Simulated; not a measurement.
**C2H5Br: geometry optimisation**

What geometry does C2H5Br take? Aim: a geometry optimisation, for C2H5Br, run from a script. SMILES: CCBr.

All numbers are computed with an electronic-structure code, driven from Python. Level of theory: r2SCAN/def2-SVP.

## 1. Starting point

Bond lengths: C1–C2 1.511 Å, C2–Br3 1.944 Å, C1–H4 1.095 Å, C1–H5 1.094 Å, C1–H6 1.095 Å, C2–H7 1.093 Å, C2–H8 1.093 Å. Angles: C1–C2–Br3 109.9°, C1–C2–H7 111.6°, C1–C2–H8 111.6°, Br3–C2–H7 106.9°, Br3–C2–H8 106.9°, H7–C2–H8 109.6°, C2–C1–H4 111.3°, C2–C1–H5 110.2°, C2–C1–H6 111.4°, H4–C1–H5 108.0°, H4–C1–H6 107.8°, H5–C1–H6 108.0°.

The script reads c2h5br.xyz:

```xyz
8

C    -0.77060    0.21080   -0.01010
C     0.62120   -0.37470    0.04340
Br    1.93950    1.02570   -0.24290
H    -0.97090    0.67470   -0.98180
H    -1.51740   -0.57300    0.15050
H    -0.91150    0.97530    0.76140
H     0.77480   -1.12110   -0.73980
H     0.83480   -0.81780    1.01930
```

## 2. The script

File c2h5br.py:

```python
"""Relax the C2H5Br molecule."""

import itertools

import dft as az
from ase.data import atomic_numbers, covalent_radii
import numpy as np
import pandas as pd

mol = az.Crystal.molecule_from_extxyz("c2h5br.xyz")

setup = mol.calculation()
setup = setup.basis(gaussian="def2-SVP")
setup = setup.functional("r2scan")
symbols = [site.symbol for site in mol.cartesian_sites]
start = np.array([site.position_ang for site in mol.cartesian_sites], dtype=float)
def progress(event):
    if event["event"] == "relax_step":
        row = event["data"]
        print(f"step {row['step']:3d}  E = {row['lagrangian_ev']:.6f} eV  largest force component {row['allowed_force_max_ev_ang']:.4f} eV/A")


report = setup.relax(force_tolerance=0.005, max_steps=100).session().plan().execute(on_event=progress).report
end = np.array(report["positions_ang"])

print("reference energy %16.6f eV" % report["reference_energy_ev"])
print("total energy     %16.6f eV" % report["free_energy_ev"])
print("occupied orbitals outside the frozen core (up, down):", report["n_occupied"], " frozen:", report["n_frozen"], " virtual:", report["n_virtual"])

# pairs closer than 1.2 times the sum of covalent radii, before or after
radius = [covalent_radii[atomic_numbers[s]] for s in symbols]
span = lambda where, i, j: np.linalg.norm(where[i] - where[j])
bonded = [(i, j) for i, j in itertools.combinations(range(len(symbols)), 2) if min(span(start, i, j), span(end, i, j)) < 1.2 * (radius[i] + radius[j])]
print("pair        before    after (A)")
for i, j in bonded:
    print(f"{symbols[i]}{i}-{symbols[j]}{j}".ljust(10), f"{span(start, i, j):8.4f} {span(end, i, j):8.4f}")

charges = report["charge_distribution"]
table = pd.DataFrame({"atom": symbols, "mulliken": charges["mulliken_charges_e"], "lowdin": charges["lowdin_charges_e"]})
print(table.round(3).to_string())
print("dipole (e A):", np.round(charges["dipole_moment_e_ang"], 4) + 0.0)
with open("c2h5br_opt.xyz", "w") as handle:
    handle.write(f"{len(symbols)}\nrelaxed C2H5Br\n")
    handle.writelines(f"{s:2s} {x:11.6f} {y:11.6f} {z:11.6f}\n" for s, (x, y, z) in zip(symbols, end))
```

## 3. What the engine is handed

The engine receives this input:

```yaml
crystal:
  periodic: [false, false, false]
  atoms:
    - { symbol: C, position_ang: [-0.7706, 0.2108, -0.0101] }
    - { symbol: C, position_ang: [0.6212, -0.3747, 0.0434] }
    - { symbol: Br, position_ang: [1.9395, 1.0257, -0.2429] }
    - { symbol: H, position_ang: [-0.9709, 0.6747, -0.9818] }
    - { symbol: H, position_ang: [-1.5174, -0.573, 0.1505] }
    - { symbol: H, position_ang: [-0.9115, 0.9753, 0.7614] }
    - { symbol: H, position_ang: [0.7748, -1.1211, -0.7398] }
    - { symbol: H, position_ang: [0.8348, -0.8178, 1.0193] }
basis:
  gaussian:
    orbitals: def2-SVP
hamiltonian:
  xc: r2scan
relax:
  f_tol: 0.005
  max_steps: 100
```

## 4. The run

Launch:

```sh
$ python c2h5br.py
```

Q: Predict the main results. Wanted: total energy; dipole moment; moves of the relaxation; energy gained; last largest force component.

**Answer**, as computed:

```
                    quantity           value
                total energy  -72190.4088 eV
               dipole moment          2.13 D
     moves of the relaxation               5
               energy gained        0.014 eV
last largest force component     0.0005 eV/Å
```

What this shows: The relaxation took 5 moves; the largest shift is 0.048 Å, of atom 3 (Br). Measured dipole moment of C2H5Br: 2.03 D (NIST CCCBDB Release 22 (SRD 101), experimental dipoles). This calculation gives 2.13 D (+4.8 %). Notes:
- The end point is the stationary point reached from this start; no frequency run checks that it is a minimum, and the basis set is modest.
- The Löwdin charges here are taken after orthogonalising the functions within each atom; they differ from plain Löwdin charges, and their signs can be unphysical.

**Sources of the measured values.**

From NIST CCCBDB Release 22 (SRD 101), experimental dipoles, for the gas of C2H5Br: dipole moment 2.03 D.

Of two timed runs behind this (inputs of 8 atoms), the shorter needed 9.1 s of wall time and the longer 9.4 s, on one thread of AMD EPYC 9B45 (Zen 5). The hosts were shared with other jobs. The program was a development build.
